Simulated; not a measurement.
**C8H24Si3: a short trajectory**

Aim: follow C8H24Si3 for 12 steps with a Langevin thermostat (300 K) and see how far bonds stretch and how energy moves between motion and potential.

The runs use an electronic-structure code, Gaussian basis; revPBE/def2-SVP with D4 dispersion.

4 further runs of the same task are left out: 4 that didn't finish.

## (1) The relaxed structure

The geometry comes from an earlier relaxation with PBE-D4/def2-SVP; it is a stationary point, not always the lowest conformer.

SMILES `C[Si](C)(C)[Si](C)(C)[Si](C)(C)C`, 35 atoms, charge 0, spin multiplicity 1.

Atoms are counted from 1 here; the program's logs count them from 0.

Bond lengths: C1–Si2 1.903 Å, C1–H12 1.111 Å, C1–H13 1.109 Å, C1–H14 1.109 Å, Si2–C3 1.902 Å, Si2–C4 1.903 Å, Si2–Si5 2.357 Å, C3–H15 1.111 Å, C3–H16 1.110 Å, C3–H17 1.109 Å, C4–H18 1.110 Å, C4–H19 1.109 Å, C4–H20 1.111 Å, Si5–C6 1.912 Å, Si5–C7 1.912 Å, Si5–Si8 2.357 Å, C6–H21 1.109 Å, C6–H22 1.110 Å and more. Angles: Si2–C1–H12 111.0°, Si2–C1–H13 111.1°, Si2–C1–H14 111.2°, H12–C1–H13 107.8°, H12–C1–H14 107.8°, H13–C1–H14 107.7°, C1–Si2–C3 109.3°, C1–Si2–C4 109.0°, C1–Si2–Si5 110.5°, C3–Si2–C4 108.9°, C3–Si2–Si5 109.8°, C4–Si2–Si5 109.3°, Si2–C3–H15 111.0°, Si2–C3–H16 110.9°, Si2–C3–H17 111.4°, H15–C3–H16 107.8°, H15–C3–H17 107.9°, H16–C3–H17 107.7° and more.

## (2) The run

The input, in.yaml:

```yaml
crystal:
  periodic: [false, false, false]
  atoms:
    - {symbol: C, position_ang: [2.149254, -0.864125, 1.638458]}
    - {symbol: Si, position_ang: [1.969199, -0.149670, -0.115622]}
    - {symbol: C, position_ang: [2.150607, -1.551315, -1.388457]}
    - {symbol: C, position_ang: [3.347497, 1.130055, -0.407400]}
    - {symbol: Si, position_ang: [-0.128480, 0.895114, -0.372158]}
    - {symbol: C, position_ang: [-0.150312, 2.519342, 0.635983]}
    - {symbol: C, position_ang: [-0.397422, 1.294255, -2.222377]}
    - {symbol: Si, position_ang: [-1.876513, -0.494383, 0.383724]}
    - {symbol: C, position_ang: [-1.703362, -2.242597, -0.346673]}
    - {symbol: C, position_ang: [-3.544144, 0.242528, -0.162609]}
    - {symbol: C, position_ang: [-1.841932, -0.598839, 2.282533]}
    - {symbol: H, position_ang: [3.162971, -1.290913, 1.792020]}
    - {symbol: H, position_ang: [1.410665, -1.672031, 1.819281]}
    - {symbol: H, position_ang: [1.990211, -0.082234, 2.409379]}
    - {symbol: H, position_ang: [3.137826, -2.051042, -1.293080]}
    - {symbol: H, position_ang: [2.068197, -1.159297, -2.423136]}
    - {symbol: H, position_ang: [1.363563, -2.321553, -1.256555]}
    - {symbol: H, position_ang: [3.273202, 1.572492, -1.422241]}
    - {symbol: H, position_ang: [3.286740, 1.958663, 0.327915]}
    - {symbol: H, position_ang: [4.351190, 0.663907, -0.312865]}
    - {symbol: H, position_ang: [0.016920, 2.316329, 1.713713]}
    - {symbol: H, position_ang: [0.645380, 3.212796, 0.292556]}
    - {symbol: H, position_ang: [-1.124682, 3.041624, 0.535824]}
    - {symbol: H, position_ang: [0.406758, 1.952457, -2.612602]}
    - {symbol: H, position_ang: [-0.400475, 0.365579, -2.829202]}
    - {symbol: H, position_ang: [-1.367571, 1.809076, -2.382714]}
    - {symbol: H, position_ang: [-2.563989, -2.881828, -0.056752]}
    - {symbol: H, position_ang: [-1.661149, -2.213065, -1.454965]}
    - {symbol: H, position_ang: [-0.777779, -2.736973, 0.013620]}
    - {symbol: H, position_ang: [-3.680385, 1.266209, 0.243211]}
    - {symbol: H, position_ang: [-4.391616, -0.380042, 0.194920]}
    - {symbol: H, position_ang: [-3.611131, 0.305478, -1.268286]}
    - {symbol: H, position_ang: [-0.884381, -1.023796, 2.646685]}
    - {symbol: H, position_ang: [-2.666491, -1.239110, 2.661466]}
    - {symbol: H, position_ang: [-1.958377, 0.406890, 2.736387]}
basis:
  gaussian: {orbitals: def2-SVP}
hamiltonian: {xc: {name: revPBE}, dispersion: d4}
md: {timestep: 0.5 fs, n_steps: 12, ensemble: nvt_langevin, temperature: 300, initial_velocities: maxwell_boltzmann, friction: 0.01, seed: 326}
scf: {omitted_lower_state_checks: [starts]}
```

Command:

```console
$ dft run in.yaml --threads 6 --pin off --events-out ev --progress --plain --max-ram 7833MiB
```

The program printed:

```text
Functional definition: revPBE
  name "revPBE"
  cite "Zhang & Yang, Phys. Rev. Lett. 80, 890 (1998) doi:10.1103/PhysRevLett.80.890"
  cite "Perdew, Burke & Ernzerhof, Phys. Rev. Lett. 77, 3865 (1996) doi:10.1103/PhysRevLett.77.3865"
  parameter kappa = 1.245
  parameter beta = 0.06672455060314922
  exchange = pbe_x(kappa = kappa, mu = beta*pi^2/3)
  correlation = pbe_c(beta = beta)
these checks for a lower state are left out or cut short: starts
3244 factors; their error is unknown
mean field evaluation 1: about -32259.6682 eV, gradient 1.3e2 eV
mean field evaluation 2: about -32206.3379 eV, gradient 1.8e2 eV
mean field evaluation 4: about -32301.9623 eV, gradient 9.4e0 eV
mean field evaluation 8: about -32302.2298 eV, gradient 6.2e-1 eV
mean field evaluation 16: about -32302.0576 eV, gradient 2.3e-3 eV
mean field -32302.05758427 eV, -1187.0787211010 hartree, gradient 5.1e-5 eV, S^2 0.000000; 0 other end points of the search recorded, 0 dependent functions left out
the calculation of the forces begins
reference -32302.05765381 eV, -1187.0787236565 hartree; 57, 57 occupied and 229, 229 virtual orbitals, 3244 factors
md step     0: t =     0.00 fs  T =   291.4 K  F+E_penalty+E_count = -32304.80542537 eV  E_kin = 1.318452 eV  (30 SCF iters)
these checks for a lower state are left out or cut short: starts, cluster_reference, orbital_swaps, neighbouring_geometries, increment
3244 factors; their error is unknown
mean field -32302.03158341 eV, -1187.0777655869 hartree, gradient 9.7e-6 eV, S^2 0.000000; 0 other end points of the search recorded, 0 dependent functions left out
the calculation of the forces begins
reference -32302.03165306 eV, -1187.0777681464 hartree; 57, 57 occupied and 229, 229 virtual orbitals, 3244 factors
md step     1: t =     0.50 fs  T =   283.9 K  F+E_penalty+E_count = -32304.77630243 eV  E_kin = 1.284277 eV  (31 SCF iters, 3 dispersion substeps)
these checks for a lower state are left out or cut short: starts, cluster_reference, orbital_swaps, neighbouring_geometries, increment
3244 factors; their error is unknown
mean field evaluation 32: about -32301.9529 eV, gradient 1.2e-3 eV
mean field -32301.95287664 eV, -1187.0748731664 hartree, gradient 1.0e-5 eV, S^2 0.000000; 0 other end points of the search recorded, 0 dependent functions left out
the calculation of the forces begins
reference -32301.95294638 eV, -1187.0748757293 hartree; 57, 57 occupied and 229, 229 virtual orbitals, 3244 factors
md step     2: t =     1.00 fs  T =   264.6 K  F+E_penalty+E_count = -32304.69457437 eV  E_kin = 1.196948 eV  (31 SCF iters, 3 dispersion substeps)
these checks for a lower state are left out or cut short: starts, cluster_reference, orbital_swaps, neighbouring_geometries, increment
3244 factors; their error is unknown
mean field -32301.83937501 eV, -1187.0707020586 hartree, gradient 1.0e-5 eV, S^2 0.000000; 0 other end points of the search recorded, 0 dependent functions left out
the calculation of the forces begins
reference -32301.83944483 eV, -1187.0707046243 hartree; 57, 57 occupied and 229, 229 virtual orbitals, 3244 factors
md step     3: t =     1.50 fs  T =   248.2 K  F+E_penalty+E_count = -32304.57813020 eV  E_kin = 1.122880 eV  (31 SCF iters, 3 dispersion substeps)
these checks for a lower state are left out or cut short: starts, cluster_reference, orbital_swaps, neighbouring_geometries, increment
3244 factors; their error is unknown
mean field -32301.71915576 eV, -1187.0662840825 hartree, gradient 1.0e-5 eV, S^2 0.000000; 0 other end points of the search recorded, 0 dependent functions left out
the calculation of the forces begins
reference -32301.71922564 eV, -1187.0662866507 hartree; 57, 57 occupied and 229, 229 virtual orbitals, 3244 factors
md step     4: t =     2.00 fs  T =   217.7 K  F+E_penalty+E_count = -32304.45505678 eV  E_kin = 0.984761 eV  (31 SCF iters, 3 dispersion substeps)
these checks for a lower state are left out or cut short: starts, cluster_reference, orbital_swaps, neighbouring_geometries, increment
3244 factors; their error is unknown
mean field -32301.61841421 eV, -1187.0625818990 hartree, gradient 1.0e-5 eV, S^2 0.000000; 0 other end points of the search recorded, 0 dependent functions left out
the calculation of the forces begins
reference -32301.61848415 eV, -1187.0625844693 hartree; 57, 57 occupied and 229, 229 virtual orbitals, 3244 factors
md step     5: t =     2.50 fs  T =   193.8 K  F+E_penalty+E_count = -32304.35165308 eV  E_kin = 0.876608 eV  (31 SCF iters, 3 dispersion substeps)
these checks for a lower state are left out or cut short: starts, cluster_reference, orbital_swaps, neighbouring_geometries, increment
3244 factors; their error is unknown
mean field -32301.55678027 eV, -1187.0603168933 hartree, gradient 9.8e-6 eV, S^2 0.000000; 0 other end points of the search recorded, 0 dependent functions left out
the calculation of the forces begins
reference -32301.55685027 eV, -1187.0603194657 hartree; 57, 57 occupied and 229, 229 virtual orbitals, 3244 factors
md step     6: t =     3.00 fs  T =   168.5 K  F+E_penalty+E_count = -32304.28763637 eV  E_kin = 0.762332 eV  (31 SCF iters, 3 dispersion substeps)
these checks for a lower state are left out or cut short: starts, cluster_reference, orbital_swaps, neighbouring_geometries, increment
3244 factors; their error is unknown
mean field evaluation 64: about -32301.7241 eV, gradient 3.0e-3 eV
mean field -32301.53586359 eV, -1187.0595482196 hartree, gradient 9.7e-6 eV, S^2 0.000000; 0 other end points of the search recorded, 0 dependent functions left out
the calculation of the forces begins
reference -32301.53593364 eV, -1187.0595507937 hartree; 57, 57 occupied and 229, 229 virtual orbitals, 3244 factors
md step     7: t =     3.50 fs  T =   172.0 K  F+E_penalty+E_count = -32304.26458507 eV  E_kin = 0.778277 eV  (31 SCF iters, 3 dispersion substeps)
these checks for a lower state are left out or cut short: starts, cluster_reference, orbital_swaps, neighbouring_geometries, increment
3244 factors; their error is unknown
mean field -32301.54208091 eV, -1187.0597767018 hartree, gradient 9.6e-6 eV, S^2 0.000000; 0 other end points of the search recorded, 0 dependent functions left out
the calculation of the forces begins
reference -32301.54215100 eV, -1187.0597792776 hartree; 57, 57 occupied and 229, 229 virtual orbitals, 3244 factors
md step     8: t =     4.00 fs  T =   177.3 K  F+E_penalty+E_count = -32304.26862789 eV  E_kin = 0.801976 eV  (31 SCF iters, 3 dispersion substeps)
these checks for a lower state are left out or cut short: starts, cluster_reference, orbital_swaps, neighbouring_geometries, increment
3244 factors; their error is unknown
mean field -32301.55750426 eV, -1187.0603434997 hartree, gradient 9.5e-6 eV, S^2 0.000000; 0 other end points of the search recorded, 0 dependent functions left out
the calculation of the forces begins
reference -32301.55757439 eV, -1187.0603460766 hartree; 57, 57 occupied and 229, 229 virtual orbitals, 3244 factors
md step     9: t =     4.50 fs  T =   190.2 K  F+E_penalty+E_count = -32304.28181585 eV  E_kin = 0.860291 eV  (31 SCF iters, 3 dispersion substeps)
these checks for a lower state are left out or cut short: starts, cluster_reference, orbital_swaps, neighbouring_geometries, increment
3244 factors; their error is unknown
mean field -32301.55930678 eV, -1187.0604097408 hartree, gradient 9.5e-6 eV, S^2 0.000000; 0 other end points of the search recorded, 0 dependent functions left out
the calculation of the forces begins
reference -32301.55937692 eV, -1187.0604123184 hartree; 57, 57 occupied and 229, 229 virtual orbitals, 3244 factors
md step    10: t =     5.00 fs  T =   189.1 K  F+E_penalty+E_count = -32304.28170990 eV  E_kin = 0.855432 eV  (31 SCF iters, 3 dispersion substeps)
these checks for a lower state are left out or cut short: starts, cluster_reference, orbital_swaps, neighbouring_geometries, increment
3244 factors; their error is unknown
mean field evaluation 96: about -32301.5352 eV, gradient 9.6e-6 eV
mean field -32301.53520451 eV, -1187.0595239989 hartree, gradient 9.5e-6 eV, S^2 0.000000; 0 other end points of the search recorded, 0 dependent functions left out
the calculation of the forces begins
reference -32301.53527465 eV, -1187.0595265765 hartree; 57, 57 occupied and 229, 229 virtual orbitals, 3244 factors
md step    11: t =     5.50 fs  T =   180.3 K  F+E_penalty+E_count = -32304.25606032 eV  E_kin = 0.815654 eV  (31 SCF iters, 3 dispersion substeps)
these checks for a lower state are left out or cut short: starts, cluster_reference, orbital_swaps, neighbouring_geometries, increment
3244 factors; their error is unknown
mean field -32301.48205795 eV, -1187.0575708986 hartree, gradient 9.7e-6 eV, S^2 0.000000; 0 other end points of the search recorded, 0 dependent functions left out
the calculation of the forces begins
reference -32301.48212808 eV, -1187.0575734760 hartree; 57, 57 occupied and 229, 229 virtual orbitals, 3244 factors
these checks for a lower state are left out or cut short: starts
3244 factors; their error is unknown
mean field -32301.48205795 eV, -1187.0575708986 hartree, gradient 1.2e-5 eV, S^2 0.000000; 0 other end points of the search recorded, 0 dependent functions left out
the calculation of the forces begins
reference -32301.48212808 eV, -1187.0575734760 hartree; 57, 57 occupied and 229, 229 virtual orbitals, 3244 factors
md step    12: t =     6.00 fs  T =   173.6 K  F+E_penalty+E_count = -32304.20168329 eV  E_kin = 0.785227 eV  (14 SCF iters, 3 dispersion substeps)
Total energy: -32304.20175342 eV, -1187.1575178639 hartree
Atom 0 at     2.209775    -0.905019     1.650114 Å, force    -1.117258     0.977279    -0.621631 eV/Å
Atom 1 at     1.950392    -0.127060    -0.128052 Å, force     0.309697    -0.454593     0.974924 eV/Å
Atom 2 at     2.133700    -1.567397    -1.373462 Å, force     0.538726    -0.298690    -0.577543 eV/Å
Atom 3 at     3.338218     1.157625    -0.381755 Å, force     0.456244     0.364513    -0.219382 eV/Å
Atom 4 at    -0.148201     0.891339    -0.369516 Å, force     0.390248    -0.401922    -0.403668 eV/Å
Atom 5 at    -0.145969     2.472259     0.640746 Å, force     0.100962     1.489919     0.232147 eV/Å
Atom 6 at    -0.376432     1.305152    -2.236994 Å, force    -0.342305     0.008527     0.453978 eV/Å
Atom 7 at    -1.889018    -0.481633     0.390620 Å, force    -0.064293    -1.003358    -0.157149 eV/Å
Atom 8 at    -1.687409    -2.294839    -0.382094 Å, force    -0.409712     0.924424     0.420117 eV/Å
Atom 9 at    -3.538767     0.263170    -0.185298 Å, force    -0.489932    -0.018354     0.012602 eV/Å
Atom 10 at    -1.823511    -0.600392     2.298523 Å, force    -0.382015    -0.718698     0.499230 eV/Å
Atom 11 at     3.242692    -1.240985     1.818857 Å, force     0.106589    -0.372613     0.020786 eV/Å
Atom 12 at     1.420538    -1.675835     1.756422 Å, force     0.389828    -0.439672     0.105474 eV/Å
Atom 13 at     1.942005    -0.148905     2.422806 Å, force     0.217996     0.049860    -0.064062 eV/Å
Atom 14 at     3.147720    -2.028192    -1.300161 Å, force    -0.079517    -0.057041     0.423549 eV/Å
Atom 15 at     2.157075    -1.252483    -2.441606 Å, force    -0.425275     0.246377     0.064077 eV/Å
Atom 16 at     1.389134    -2.401880    -1.287856 Å, force     0.169625     0.458297     0.125072 eV/Å
Atom 17 at     3.248650     1.535858    -1.436929 Å, force     0.140251     0.222133     0.502799 eV/Å
Atom 18 at     3.475558     2.000466     0.365511 Å, force    -0.736781    -0.415945    -0.590946 eV/Å
Atom 19 at     4.329779     0.666792    -0.314550 Å, force     0.078617    -0.371732    -0.189423 eV/Å
Atom 20 at     0.027243     2.326133     1.735701 Å, force    -0.235962    -0.055879    -0.300935 eV/Å
Atom 21 at     0.537256     3.308458     0.328468 Å, force     0.421752    -0.733057    -0.086136 eV/Å
Atom 22 at    -1.088916     3.027754     0.471618 Å, force    -0.581790    -0.291761     0.377075 eV/Å
Atom 23 at     0.416660     2.008411    -2.532807 Å, force     0.171786     0.255294    -0.140831 eV/Å
Atom 24 at    -0.275502     0.401040    -2.874423 Å, force    -0.212704     0.076238     0.052959 eV/Å
Atom 25 at    -1.370931     1.804836    -2.375924 Å, force     0.331562    -0.262996    -0.169983 eV/Å
Atom 26 at    -2.482715    -3.039938    -0.074590 Å, force     0.409723     0.597793    -0.229376 eV/Å
Atom 27 at    -1.706417    -2.120212    -1.490664 Å, force     0.141377    -0.437918     0.367681 eV/Å
Atom 28 at    -0.700151    -2.666357    -0.034012 Å, force    -0.038432    -0.123166    -0.302610 eV/Å
Atom 29 at    -3.702711     1.261082     0.277133 Å, force     0.205577     0.202992    -0.436413 eV/Å
Atom 30 at    -4.385748    -0.308171     0.223994 Å, force    -0.198576    -0.504240     0.246786 eV/Å
Atom 31 at    -3.732424     0.249720    -1.291501 Å, force     0.408551     0.342582     0.404024 eV/Å
Atom 32 at    -0.923102    -1.159716     2.653847 Å, force     0.115651     0.516931    -0.188802 eV/Å
Atom 33 at    -2.636558    -1.240171     2.728232 Å, force    -0.147646     0.087035    -0.442572 eV/Å
Atom 34 at    -1.944826     0.353603     2.851166 Å, force     0.357436     0.141442    -0.161816 eV/Å
Dipole moment:    -0.063020     0.072624    -0.007484 e Å
Checks for a lower state left out: starts
```

Wall time 4.2 min (6 threads of Intel Xeon at 2.50GHz, shared host).

## (3) The trajectory

Step by step, with energies from the first frame:

| time (fs) | T (K) | potential (meV) | C4–H19 (Å) |
| --- | --- | --- | --- |
| 0.0 | 291 | 0.0 | 1.109 |
| 0.5 | 284 | 29.1 | 1.093 |
| 1.0 | 265 | 110.9 | 1.078 |
| 1.5 | 248 | 227.3 | 1.066 |
| 2.0 | 218 | 350.4 | 1.058 |
| 2.5 | 194 | 453.8 | 1.055 |
| 3.0 | 169 | 517.8 | 1.057 |
| 3.5 | 172 | 540.8 | 1.064 |
| 4.0 | 177 | 536.8 | 1.076 |
| 4.5 | 190 | 523.6 | 1.089 |
| 5.0 | 189 | 523.7 | 1.104 |
| 5.5 | 180 | 549.4 | 1.120 |
| 6.0 | 174 | 603.7 | 1.135 |

Positions (Å) and forces (eV/Å) at 6.0 fs:

```xyz
35

C     2.210   -0.905    1.650   -1.117    0.977   -0.622
Si    1.950   -0.127   -0.128    0.310   -0.455    0.975
C     2.134   -1.567   -1.373    0.539   -0.299   -0.578
C     3.338    1.158   -0.382    0.456    0.365   -0.219
Si   -0.148    0.891   -0.370    0.390   -0.402   -0.404
C    -0.146    2.472    0.641    0.101    1.490    0.232
C    -0.376    1.305   -2.237   -0.342    0.009    0.454
Si   -1.889   -0.482    0.391   -0.064   -1.003   -0.157
C    -1.687   -2.295   -0.382   -0.410    0.924    0.420
C    -3.539    0.263   -0.185   -0.490   -0.018    0.013
C    -1.824   -0.600    2.299   -0.382   -0.719    0.499
H     3.243   -1.241    1.819    0.107   -0.373    0.021
H     1.421   -1.676    1.756    0.390   -0.440    0.105
H     1.942   -0.149    2.423    0.218    0.050   -0.064
H     3.148   -2.028   -1.300   -0.080   -0.057    0.424
H     2.157   -1.252   -2.442   -0.425    0.246    0.064
H     1.389   -2.402   -1.288    0.170    0.458    0.125
H     3.249    1.536   -1.437    0.140    0.222    0.503
H     3.476    2.000    0.366   -0.737   -0.416   -0.591
H     4.330    0.667   -0.315    0.079   -0.372   -0.189
H     0.027    2.326    1.736   -0.236   -0.056   -0.301
H     0.537    3.308    0.328    0.422   -0.733   -0.086
H    -1.089    3.028    0.472   -0.582   -0.292    0.377
H     0.417    2.008   -2.533    0.172    0.255   -0.141
H    -0.276    0.401   -2.874   -0.213    0.076    0.053
H    -1.371    1.805   -2.376    0.332   -0.263   -0.170
H    -2.483   -3.040   -0.075    0.410    0.598   -0.229
H    -1.706   -2.120   -1.491    0.141   -0.438    0.368
H    -0.700   -2.666   -0.034   -0.038   -0.123   -0.303
H    -3.703    1.261    0.277    0.206    0.203   -0.436
H    -4.386   -0.308    0.224   -0.199   -0.504    0.247
H    -3.732    0.250   -1.292    0.409    0.343    0.404
H    -0.923   -1.160    2.654    0.116    0.517   -0.189
H    -2.637   -1.240    2.728   -0.148    0.087   -0.443
H    -1.945    0.354    2.851    0.357    0.141   -0.162
```

## (4) What came out

```
                         quantity                          value
                           length             12 steps of 0.5 fs
temperature, first and last frame                     291, 174 K
         temperature, second half  mean 179 K, from 169 to 190 K
           swing of the potential                        604 meV
                  range of C4–H19               1.055 to 1.135 Å
```

What this shows: C4–H19 swings as far as any bond, by 0.08 Å; no bond breaks. A run of 6 fs gives no averages.
